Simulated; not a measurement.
# ZrGa3: guest atoms put in

Aim: for ZrGa3, test it as a host for H.

Program: an electronic-structure code. Level of theory: DFT PBE, scalar-relativistic, plane waves, PAW. These are calculated values, not measurements.

8 further runs of the same task are left out: 1 that didn't finish, 7 set aside as unsound or not needed.

## (1) Starting point

It takes space group I4/mmm (No. 139, tetragonal). The conventional cell has a = 3.918 Å, b = 3.918 Å, c = 9.176 Å, α = 90.00°, β = 90.00°, γ = 90.00°. Zr (site symmetry 4/mmm) is surrounded by 12 Ga at 2.77 to 3.02 Å. Ga (site symmetry 4/mmm) is surrounded by 4 Zr at 2.77 Å and 8 Ga at 3.02 Å. Around Ga (site symmetry -4m2) lie 8 Ga at 2.77 to 3.02 Å and 4 Zr at 3.02 Å.

As a file:

```
CELL_PARAMETERS angstrom
-1.95892 1.95892 4.58820
1.95892 -1.95892 4.58820
1.95892 1.95892 -4.58820
ATOMIC_POSITIONS crystal
Zr 0.00000 0.00000 0.00000
Ga 0.50000 0.50000 0.00000
Ga 0.75000 0.25000 0.50000
Ga 0.25000 0.75000 0.50000
```

It is the result of an earlier relaxation at this level (volume 17.61 Å³/atom; gap on the mesh: none (metal)).

Reference energy of this cell: -15534.8180 eV (4 atoms, 12×12×12 mesh, zero smearing).

## (2) Next: 1 H put on empty site 3 in one host cell

The empty site lies 1.61 Å from the nearest host atom; the cell of 1 host cell is widened for the start only if the site is tight.

The cell holds 1 Zr, 3 Ga, 1 H: a = 5.360 Å, b = 5.360 Å, c = 5.360 Å, α = 137.12°, β = 137.12°, γ = 62.25°.

## (3) A first look at the start

File input.yaml:

```yaml
crystal:
  lattice:
    - [-1.9589249509, 1.9589249509, 4.5882017777]
    - [1.9589249509, -1.9589249509, 4.5882017777]
    - [1.9589249509, 1.9589249509, -4.5882017777]
  atoms:
    - { symbol: Zr, position: [0.0, 0.0, 0.0] }
    - { symbol: Ga, position: [0.5, 0.5, 0.0] }
    - { symbol: Ga, position: [0.75, 0.25, 0.5] }
    - { symbol: Ga, position: [0.25, 0.75, 0.5] }
    - { symbol: H, position: [0.0555555556, 0.4166666667, 0.6388888889] }
basis:
  ecutwfc: 420
kpoints:
  mp_grid: { grid: [6, 6, 6] }
hamiltonian:
  xc: pbe
scf:
  occupations: { method: gaussian, width: 0.1 }
output:
  forces: true
  stress: true
  eigenvalues: true
```

Command:

```
$ dft run input.yaml --threads 2 --pin off --max-ram 5120MiB --backend cpu --events-out ev --progress --plain --runs-dir out
```

The program printed, cut to the lines that bear on the results:

```text
Warning: RAYON_NUM_THREADS=2 ignored (pool sized by the plan → 2); use --threads N
[...]
Pseudopotentials: kind: paw
Pseudopotential: Zr, paw, valence charge 12, recommended cutoff 420 eV (normal), Zr.paw
Pseudopotential: Ga, paw, valence charge 13, recommended cutoff 420 eV (normal), Ga.paw
Pseudopotential: H, paw, valence charge 1, recommended cutoff 420 eV (normal), H.paw
Functional definition: PBE
[...]
Crystal: 5 atoms, lattice volume = 70.427 Å³
Basis set: ecut = 420 eV, 1371 PW (Γ), exchange–correlation on 72×72×72 points (8 copies of the dense FFT grid, shifted against one another)
Bands: 32, of which v1, the nominal top of the filled ones, is band 26 counted from 1 (25 counted from 0)
Symmetry: 2 space group operations
Space group: Cm (ITA 8), of the structure as read, at distance tolerance 4.1e-5 Å
k-points: 68 of 216 (time reversal used)
[...]
SCF iter   1: F=—  HF=-15549.376485 eV  |F-HF|=—  |Δ(HF+E_count)|=         —  Δρ=3.88e-3  dr2=1.96e-2  ethr=1.77e-3  ⟨swp⟩=5.7  Hψ=9685  notcnv=0
[...]
SCF iter   8: F=-15549.373066 eV  HF=-15549.373066 eV  |F-HF|=7.85e-9  |Δ(HF+E_count)|=   6.01e-8  Δρ=4.07e-6  dr2=1.07e-8  ethr=9.98e-11  ⟨swp⟩=4.1  Hψ=7433  notcnv=0
[...]
SCF converged after 8 iterations
Free energy (F): -15549.373066 eV
[...]
E sigma→0 (E₀):  -15549.369243 eV
Entropy (-TS):   -0.007645 eV (-1.529 meV/atom)
Fermi energy:    13.491232 eV
[...]
--- Forces (eV/Å), atoms counted from 1 ---
  atom   1  Zr     0.00000000    -0.32974513     0.29505859
  atom   2  Ga     0.00000000     1.86229347     1.32367930
  atom   3  Ga     0.00000000    -0.82124215    -2.24368954
  atom   4  Ga     0.00000000     0.22592702    -0.03544782
  atom   5  H      0.00000000    -0.93723880     0.66041609
[...]
--- Stress (GPa, compression-positive) ---
        3.376465       0.000000       0.000000
        0.000000      10.946279       5.154393
        0.000000       5.154392       8.264991
  P = ⅓ Tr σ = 7.5292 GPa (75.292 kbar)
--- Band table (eV; the first three rows and the last of 68) ---
[...]
```

Run time: 7.6 s. Hardware: 2 threads of Arm Neoverse V2, shared host; peak memory 0.41 GiB.

The probe gives pressure 7.5 GPa, largest force 2.39 eV/Å, gap on this mesh none (metal). Stress or forces are large, so a loose relaxation on a coarse mesh comes first.

## (4) Rough relaxation on the coarse mesh

Edit input.yaml of step 3 so:

```diff
@@ -23 +23,6 @@
   eigenvalues: true
+relax:
+  adjacent_minimum: "off"
+  f_tol: 0.0325
+  max_steps: 70
+  cell: { stress_tol: 0.24 }
```

Command:

```
$ dft run input.yaml --threads 2 --pin off --max-ram 5120MiB --backend cpu --events-out ev --progress --plain --runs-dir out
```

The program printed, cut to the lines that bear on the results:

```text
Warning: RAYON_NUM_THREADS=2 ignored (pool sized by the plan → 2); use --threads N
[...]
[... 5 set-up lines as earlier in the session ...]
[...]
Crystal: 5 atoms, lattice volume = 70.427 Å³
Basis set: ecut = 420 eV, 1371 PW (Γ), exchange–correlation on 72×72×72 points (8 copies of the dense FFT grid, shifted against one another)
Bands: 32, of which v1, the nominal top of the filled ones, is band 26 counted from 1 (25 counted from 0)
[... 2 set-up lines as earlier in the session ...]
k-points: 68 of 216 (time reversal used)
[...]
SCF iter   1: F=—  HF=-15549.376485 eV  |F-HF|=—  |Δ(HF+E_count)|=         —  Δρ=3.88e-3  dr2=1.96e-2  ethr=1.77e-3  ⟨swp⟩=5.7  Hψ=9685  notcnv=0
[...]
relax step   1: F+E_penalty+E_count = -15549.37306571 eV  Δ(F+E_penalty+E_count) = +0.000e0 eV  max|allowed force component| = 2.244e0 eV/Å  Δτ_max = 0.0000 Å  P = +7.529 GPa  Ω = 70.427 Å³  (8 SCF iters, dr2 threshold 1.00e-7 eV, accepted)
[...]
relax step   5: F+E_penalty+E_count = -15549.97069835 eV  Δ(F+E_penalty+E_count) = -8.891e-3 eV  max|allowed force component| = 6.882e-2 eV/Å  Δτ_max = 0.0712 Å  P = -0.157 GPa  Ω = 74.465 Å³  energy of the carried Pulay correction = -1.935e-3 eV  (6 SCF iters, dr2 threshold 5.00e-7 eV, accepted)
[...]
relax step   6: F+E_penalty+E_count = -15549.97313376 eV  Δ(F+E_penalty+E_count) = -2.435e-3 eV  max|allowed force component| = 3.487e-2 eV/Å  Δτ_max = 0.0194 Å  P = -0.216 GPa  Ω = 74.495 Å³  energy of the carried Pulay correction = -1.949e-3 eV  (5 SCF iters, dr2 threshold 5.00e-7 eV, accepted)
[...]
SCF iter   2: F=—  HF=-15549.975984 eV  |F-HF|=—  |Δ(HF+E_count)|=   2.94e-4  Δρ=1.37e-3  dr2=1.26e-3  ethr=5.41e-6  ⟨swp⟩=1.0  Hψ=2176  notcnv=0
```

## (5) The log goes on: 1 H put on empty site 3 of 1 host cells, relaxed

The log, continued:

```text
SCF iter   3: F=—  HF=-15549.975765 eV  |F-HF|=—  |Δ(HF+E_count)|=   2.19e-4  Δρ=2.39e-4  dr2=2.93e-5  ethr=2.42e-6  ⟨swp⟩=3.0  Hψ=3806  notcnv=0
SCF iter   4: F=—  HF=-15549.975744 eV  |F-HF|=—  |Δ(HF+E_count)|=   2.11e-5  Δρ=1.39e-4  dr2=8.83e-6  ethr=5.63e-8  ⟨swp⟩=2.0  Hψ=3671  notcnv=0
SCF iter   5: F=—  HF=-15549.975744 eV  |F-HF|=—  |Δ(HF+E_count)|=   6.04e-8  Δρ=2.88e-5  dr2=1.00e-6  ethr=1.70e-8  ⟨swp⟩=2.0  Hψ=3537  notcnv=0
SCF iter   6: F=-15549.975744 eV  HF=-15549.975744 eV  |F-HF|=2.25e-8  |Δ(HF+E_count)|=   1.08e-7  Δρ=7.79e-6  dr2=5.52e-8  ethr=9.62e-10  ⟨swp⟩=5.5  Hψ=9540  notcnv=0
SCF 7 converged in 6 iterations: F = -15549.975744 eV  dr2 = 5.52e-8
relax step   7: F+E_penalty+E_count = -15549.97574396 eV  Δ(F+E_penalty+E_count) = -2.610e-3 eV  max|allowed force component| = 3.944e-2 eV/Å  Δτ_max = 0.0392 Å  P = +0.038 GPa  Ω = 74.220 Å³  energy of the carried Pulay correction = -1.821e-3 eV  (6 SCF iters, dr2 threshold 5.00e-7 eV, accepted)
Crystal: 5 atoms, lattice volume = 73.925 Å³
Basis set: ecut = 420 eV, 1439 PW (Γ), exchange–correlation on 72×72×72 points (8 copies of the dense FFT grid, shifted against one another)
iter 1 solved again at ethr=1.27e-5 eV; its pass at ethr=3.10e-3 eV (dr2=6.59e-3 eV) is discarded
SCF iter   1: F=—  HF=-15549.977035 eV  |F-HF|=—  |Δ(HF+E_count)|=         —  Δρ=3.12e-3  dr2=6.62e-3  ethr=1.27e-5  ⟨swp⟩=1.0  Hψ=10705  notcnv=0
preconditioner: auto → Kerker (q_TF=auto, 2.573 Å⁻¹)  [metal: Δε(μ)=0.018 eV  Ē_g=15.995 eV  σ=0.100 eV  W_gap=0.10  n_scr=18 (ndim 8)  ℏωp=30.5 eV  f_vac=0.000  D(μ)=1.43/eV (n_scr^D=10)]
SCF iter   2: F=—  HF=-15549.976242 eV  |F-HF|=—  |Δ(HF+E_count)|=   7.93e-4  Δρ=1.88e-3  dr2=2.83e-3  ethr=1.27e-5  ⟨swp⟩=1.0  Hψ=2176  notcnv=0
SCF iter   3: F=—  HF=-15549.975749 eV  |F-HF|=—  |Δ(HF+E_count)|=   4.92e-4  Δρ=5.05e-4  dr2=1.63e-4  ethr=5.43e-6  ⟨swp⟩=2.0  Hψ=3668  notcnv=0
SCF iter   4: F=—  HF=-15549.975592 eV  |F-HF|=—  |Δ(HF+E_count)|=   1.57e-4  Δρ=2.33e-4  dr2=2.98e-5  ethr=3.13e-7  ⟨swp⟩=2.0  Hψ=3668  notcnv=0
SCF iter   5: F=—  HF=-15549.975593 eV  |F-HF|=—  |Δ(HF+E_count)|=   1.24e-6  Δρ=5.60e-5  dr2=2.11e-6  ethr=5.73e-8  ⟨swp⟩=2.0  Hψ=3620  notcnv=0
SCF iter   6: F=—  HF=-15549.975592 eV  |F-HF|=—  |Δ(HF+E_count)|=   5.89e-7  Δρ=1.65e-5  dr2=1.78e-7  ethr=4.05e-9  ⟨swp⟩=2.0  Hψ=3662  notcnv=0
SCF iter   7: F=—  HF=-15549.975592 eV  |F-HF|=—  |Δ(HF+E_count)|=   5.96e-8  Δρ=9.02e-6  dr2=4.31e-8  ethr=1.87e-10  ⟨swp⟩=5.3  Hψ=8575  notcnv=0
SCF iter   8: F=-15549.975592 eV  HF=-15549.975592 eV  |F-HF|=7.18e-9  |Δ(HF+E_count)|=   5.64e-8  Δρ=3.24e-6  dr2=7.71e-9  ethr=8.28e-11  ⟨swp⟩=4.3  Hψ=7444  notcnv=0
SCF 8 converged in 8 iterations: F = -15549.975592 eV  dr2 = 7.71e-9
relax step   8: F+E_penalty+E_count = -15549.97559235 eV  Δ(F+E_penalty+E_count) = +1.516e-4 eV  max|allowed force component| = 4.486e-2 eV/Å  Δτ_max = 0.0563 Å  P = +0.414 GPa  Ω = 73.925 Å³  energy of the carried Pulay correction = -1.682e-3 eV  (8 SCF iters, dr2 threshold 9.72e-8 eV, rejected (line search))
Crystal: 5 atoms, lattice volume = 74.266 Å³
iter 1 solved again at ethr=5.39e-6 eV; its pass at ethr=3.10e-3 eV (dr2=2.80e-3 eV) is discarded
SCF iter   1: F=—  HF=-15549.977662 eV  |F-HF|=—  |Δ(HF+E_count)|=         —  Δρ=1.84e-3  dr2=2.81e-3  ethr=5.39e-6  ⟨swp⟩=1.5  Hψ=10595  notcnv=0
preconditioner: auto → Kerker (q_TF=auto, 2.571 Å⁻¹)  [metal: Δε(μ)=0.019 eV  Ē_g=15.995 eV  σ=0.100 eV  W_gap=0.11  n_scr=22 (ndim 8)  ℏωp=30.5 eV  f_vac=0.000  D(μ)=1.72/eV (n_scr^D=10)]
SCF iter   2: F=—  HF=-15549.977282 eV  |F-HF|=—  |Δ(HF+E_count)|=   3.80e-4  Δρ=1.11e-3  dr2=1.17e-3  ethr=5.39e-6  ⟨swp⟩=1.0  Hψ=2176  notcnv=0
SCF iter   3: F=—  HF=-15549.977102 eV  |F-HF|=—  |Δ(HF+E_count)|=   1.81e-4  Δρ=3.90e-4  dr2=1.06e-4  ethr=2.24e-6  ⟨swp⟩=2.0  Hψ=3673  notcnv=0
SCF iter   4: F=—  HF=-15549.976993 eV  |F-HF|=—  |Δ(HF+E_count)|=   1.09e-4  Δρ=1.41e-4  dr2=1.25e-5  ethr=2.04e-7  ⟨swp⟩=2.0  Hψ=3673  notcnv=0
SCF iter   5: F=—  HF=-15549.976991 eV  |F-HF|=—  |Δ(HF+E_count)|=   1.65e-6  Δρ=4.16e-5  dr2=1.15e-6  ethr=2.40e-8  ⟨swp⟩=2.0  Hψ=3671  notcnv=0
SCF iter   6: F=—  HF=-15549.976991 eV  |F-HF|=—  |Δ(HF+E_count)|=   3.03e-7  Δρ=1.12e-5  dr2=8.31e-8  ethr=2.22e-9  ⟨swp⟩=2.0  Hψ=3670  notcnv=0
SCF iter   7: F=—  HF=-15549.976991 eV  |F-HF|=—  |Δ(HF+E_count)|=   2.12e-8  Δρ=4.32e-6  dr2=1.13e-8  ethr=1.60e-10  ⟨swp⟩=2.0  Hψ=3672  notcnv=0
SCF iter   8: F=—  HF=-15549.976991 eV  |F-HF|=—  |Δ(HF+E_count)|=   1.16e-8  Δρ=2.43e-6  dr2=3.69e-9  ethr=2.17e-11  ⟨swp⟩=2.1  Hψ=3699  notcnv=0
SCF iter   9: F=-15549.976991 eV  HF=-15549.976991 eV  |F-HF|=4.73e-11  |Δ(HF+E_count)|=   3.10e-9  Δρ=5.69e-7  dr2=3.09e-10  ethr=2.22e-12  ⟨swp⟩=3.0  Hψ=9674  notcnv=0
SCF 9 converged in 9 iterations: F = -15549.976991 eV  dr2 = 3.09e-10
relax step   9: F+E_penalty+E_count = -15549.97699083 eV  Δ(F+E_penalty+E_count) = -1.247e-3 eV  max|allowed force component| = 1.412e-2 eV/Å  Δτ_max = 0.0271 Å  P = -0.023 GPa  Ω = 74.266 Å³  energy of the carried Pulay correction = -1.842e-3 eV  (9 SCF iters, accepted)
Basis set: ecut = 420 eV, 1447 PW (Γ), exchange–correlation on 80×80×80 points (8 copies of the dense FFT grid, shifted against one another)
Initial wavefunctions: pseudopotential atomic-orbital guess (no wavefunctions were taken with the density)
iter 1 solved again at ethr=2.40e-8 eV; its pass at ethr=3.10e-3 eV (dr2=1.25e-5 eV) is discarded
SCF iter   1: F=—  HF=-15549.977330 eV  |F-HF|=—  |Δ(HF+E_count)|=         —  Δρ=8.17e-4  dr2=1.18e-5  ethr=2.40e-8  ⟨swp⟩=3.0  Hψ=14470  notcnv=0
preconditioner: auto → Kerker (q_TF=auto, 2.571 Å⁻¹)  [metal: Δε(μ)=0.019 eV  Ē_g=15.986 eV  σ=0.100 eV  W_gap=0.11  n_scr=22 (ndim 8)  ℏωp=30.5 eV  f_vac=0.000  D(μ)=1.70/eV (n_scr^D=10)]
SCF iter   2: F=—  HF=-15549.978658 eV  |F-HF|=—  |Δ(HF+E_count)|=   1.33e-3  Δρ=4.18e-4  dr2=3.96e-6  ethr=2.27e-8  ⟨swp⟩=2.1  Hψ=3615  notcnv=0
SCF iter   3: F=—  HF=-15549.979105 eV  |F-HF|=—  |Δ(HF+E_count)|=   4.48e-4  Δρ=5.54e-5  dr2=1.20e-7  ethr=7.62e-9  ⟨swp⟩=2.0  Hψ=3459  notcnv=0
SCF iter   4: F=—  HF=-15549.979113 eV  |F-HF|=—  |Δ(HF+E_count)|=   7.30e-6  Δρ=9.10e-6  dr2=1.28e-8  ethr=2.31e-10  ⟨swp⟩=2.0  Hψ=3674  notcnv=0
SCF iter   5: F=-15549.979113 eV  HF=-15549.979113 eV  |F-HF|=7.22e-10  |Δ(HF+E_count)|=   1.61e-7  Δρ=1.16e-6  dr2=4.91e-10  ethr=2.22e-12  ⟨swp⟩=3.0  Hψ=9287  notcnv=0
SCF 10 converged in 5 iterations: F = -15549.979113 eV  dr2 = 4.91e-10
relax step  10: F+E_penalty+E_count = -15549.97911280 eV  Δ(F+E_penalty+E_count) = -2.122e-3 eV  max|allowed force component| = 1.381e-2 eV/Å  Δτ_max = 0.0000 Å  P = -0.014 GPa  Ω = 74.266 Å³  stress off target by 7.73e-2 GPa  SCF on the basis re-selected at this cell (its energy is not comparable with the rows above)  (5 SCF iters)
basis re-selected at this cell: Δ(F+E_penalty+E_count) = -2.122e-3 eV, ΔP = +0.008 GPa vs the last step (what re-selecting the basis moved, of the pressure what is left beyond the Pulay correction that the steps carried, after the strain that the cell walked since its last selection, with what the two solves' SCF thresholds leave and, on support functions, any second-order correction that the steps lacked; it is no measure of the basis error at this ecutwfc). The dense FFT grid was sized anew with the basis: this SCF ran on 40×40×40 points, the steps before it on 36×36×36, so part of this shift can come from that change (see relax.cell in the input reference). This SCF's stress stands 7.73e-2 GPa from its target on what of the cell is left free (relax.cell.stress_tol is 2.40e-1 GPa) and its largest allowed force component is 1.38e-2 eV/Å (relax.f_tol is 3.25e-2 eV/Å): within both
SCF converged after 5 iterations
Free energy (F): -15549.979113 eV
Harris-Foulkes:  -15549.979113 eV  (|F-HF|=7.22e-10)
Internal energy: -15549.970600 eV  (E = F + TS)
E sigma→0 (E₀):  -15549.974856 eV
Entropy (-TS):   -0.008513 eV (-1.703 meV/atom)
Fermi energy:    12.640301 eV
--- Per-component energies (eV) ---
  E_band       = -128.315678
  E_kinetic    = 695.323302
  E_local      = -5859.648965  (includes V_loc(G=0)·N_el)
  E_nonlocal   = 1350.933670
  E_hartree    = 2685.319604
  E_xc         = -380.418073
  E_vxc        = -379.825843  (∫ρ·V_xc dr)
  E_paw        = -8915.817146  (= ΣΔE_a)
  E_vpaw       = -1305.735041  (= ΣTr[D̂ρ^β])
  E_aug_tail   = -0.001411  (compensation charges beyond the density's cutoff)
  E_ewald      = -5125.661579
  E_smearing   = -0.008513  (= −TS)
  E_closure    = -0.000000  (closes the sum)
  Σ components = -15549.979113   (vs F -15549.979113, Δ=0.00e0)
--- Forces (eV/Å), atoms counted from 1 ---
  atom   1  Zr     0.00000000     0.00515144    -0.00450311
  atom   2  Ga    -0.00000000     0.01380763     0.00855792
  atom   3  Ga     0.00000000    -0.00772541     0.00437295
  atom   4  Ga    -0.00000000    -0.00460844     0.00226992
  atom   5  H     -0.00000000    -0.00662437    -0.01069725
  max |Σ_I F_I| component: 8.58e-7 eV/Å
--- Stress (GPa, compression-positive) ---
       -0.024188       0.000000      -0.000000
        0.000000       0.056695       0.018241
       -0.000000       0.018241      -0.074779
  P = ⅓ Tr σ = -0.0141 GPa (-0.141 kbar)
--- Band table (eV; the first three rows and the last of 68) ---
  k-point 0: bands = ["-36.7108", "-14.8344", "-14.7659", "-14.7430", "-2.8512", "-2.8281", "-2.8251", "-2.7635", "-2.7228", "-2.6879", "-2.6279", "-2.6225", "-2.5884", "-2.5206", "-2.3817", "-2.3775", "-2.3682", "-2.3612", "-2.2592", "1.0692", "6.3964", "7.9057", "9.8169", "10.3326", "10.7198", "11.2258", "13.0037", "13.5935", "14.3256", "15.5204", "15.9313", "16.3665"]
  k-point 1: bands = ["-36.7089", "-14.8641", "-14.7805", "-14.7390", "-2.8268", "-2.8167", "-2.7859", "-2.7514", "-2.7157", "-2.6735", "-2.6249", "-2.6064", "-2.5883", "-2.5319", "-2.3984", "-2.3855", "-2.3763", "-2.3727", "-2.3075", "1.6319", "6.5327", "7.8390", "8.3565", "9.5293", "10.5252", "11.1021", "13.9305", "14.2820", "14.6440", "15.0930", "15.4603", "16.5232"]
  k-point 2: bands = ["-36.7053", "-14.9184", "-14.8057", "-14.7313", "-2.8007", "-2.7950", "-2.7516", "-2.7337", "-2.7137", "-2.6647", "-2.6270", "-2.6010", "-2.5854", "-2.5616", "-2.4165", "-2.3975", "-2.3877", "-2.3733", "-2.3376", "3.1491", "6.1653", "7.0834", "7.6417", "9.0430", "10.0364", "10.6164", "12.8235", "14.6183", "14.8892", "15.1998", "15.6440", "16.0156"]
  k-point 67: bands = ["-36.7107", "-14.8345", "-14.7660", "-14.7510", "-2.8705", "-2.8472", "-2.8315", "-2.8044", "-2.7653", "-2.6605", "-2.6379", "-2.6164", "-2.5576", "-2.4818", "-2.3820", "-2.3659", "-2.3619", "-2.3517", "-2.2588", "2.6288", "3.0012", "8.1521", "10.4128", "11.2139", "11.6135", "12.8783", "13.1553", "13.6590", "14.1208", "15.0221", "15.5453", "16.2383"]
--- Relaxed structure (9 steps of the walk, 8 accepted, 1 SCFs on fresh bases) ---
  F+E_penalty+E_count = -15549.97911280 eV   max|allowed force component| = 1.381e-2 eV/Å   (the final SCF, on the basis selected at the relaxed cell)
  cell:  # Å, volume = 74.2660 Å³
    - [-1.9533257316084738, 2.0560339241373353, 4.715950316423165]
    - [1.9533257316084738, -1.9877139309135292, 4.686781211432643]
    - [1.9533257316084738, 1.9877139309135292, -4.686781211432643]
  atoms:
    - { symbol: Zr, position: [-0.00708316108437562, -0.01610365542363556, 0.009020494339259938] }
    - { symbol: Ga, position: [0.5592758440089598, 0.5344604496186195, 0.02481539439034021] }
    - { symbol: Ga, position: [0.6855337682487922, 0.2305818142667705, 0.45495195398202176] }
    - { symbol: Ga, position: [0.2525189693577512, 0.7523782730802424, 0.5001406962775088] }
    - { symbol: H, position: [0.0653101350688725, 0.4153497851580032, 0.6499603499108693] }
```

It took 82 s on 2 threads of Arm Neoverse V2, shared host; peak memory 0.46 GiB.

The steps of the relaxation:

```tsv
step	energy from step 1 (eV/cell)	largest force component (eV/Å)	pressure (GPa)	volume (Å³)
1	0.0000	2.2437	7.53	70.43
2	-0.3967	0.7401	1.14	73.99
3	-0.5330	0.2845	1.07	73.48
4	-0.5887	0.0992	0.15	74.17
5	-0.5976	0.0688	-0.16	74.46
6	-0.6001	0.0349	-0.22	74.50
7	-0.6027	0.0394	0.04	74.22
8x	-0.6025	0.0449	0.41	73.93
9	-0.6039	0.0141	-0.02	74.27
10	-0.6060	0.0138	-0.01	74.27
```

Step 1 is the start. Step 10 repeats the geometry before on a plane-wave basis chosen anew for that cell, so the energy can jump there without any move; the table keeps such jumps. 1 step was tried and not accepted (marked x).

| input's cell | before | after | change |
| --- | --- | --- | --- |
| a (Å) | 5.360 | 5.503 | +2.7 % |
| b (Å) | 5.360 | 5.453 | +1.7 % |
| c (Å) | 5.360 | 5.453 | +1.7 % |
| α (°) | 137.12 | 138.02 | +0.89° |
| β (°) | 137.12 | 136.68 | -0.44° |
| γ (°) | 62.25 | 61.75 | -0.49° |
| volume (Å³/atom) | 14.09 | 14.85 | +5.5 % |

Largest move: Ga2, 0.34 Å, apart from the change of the cell.

(Part 1 of 2 ends here.)
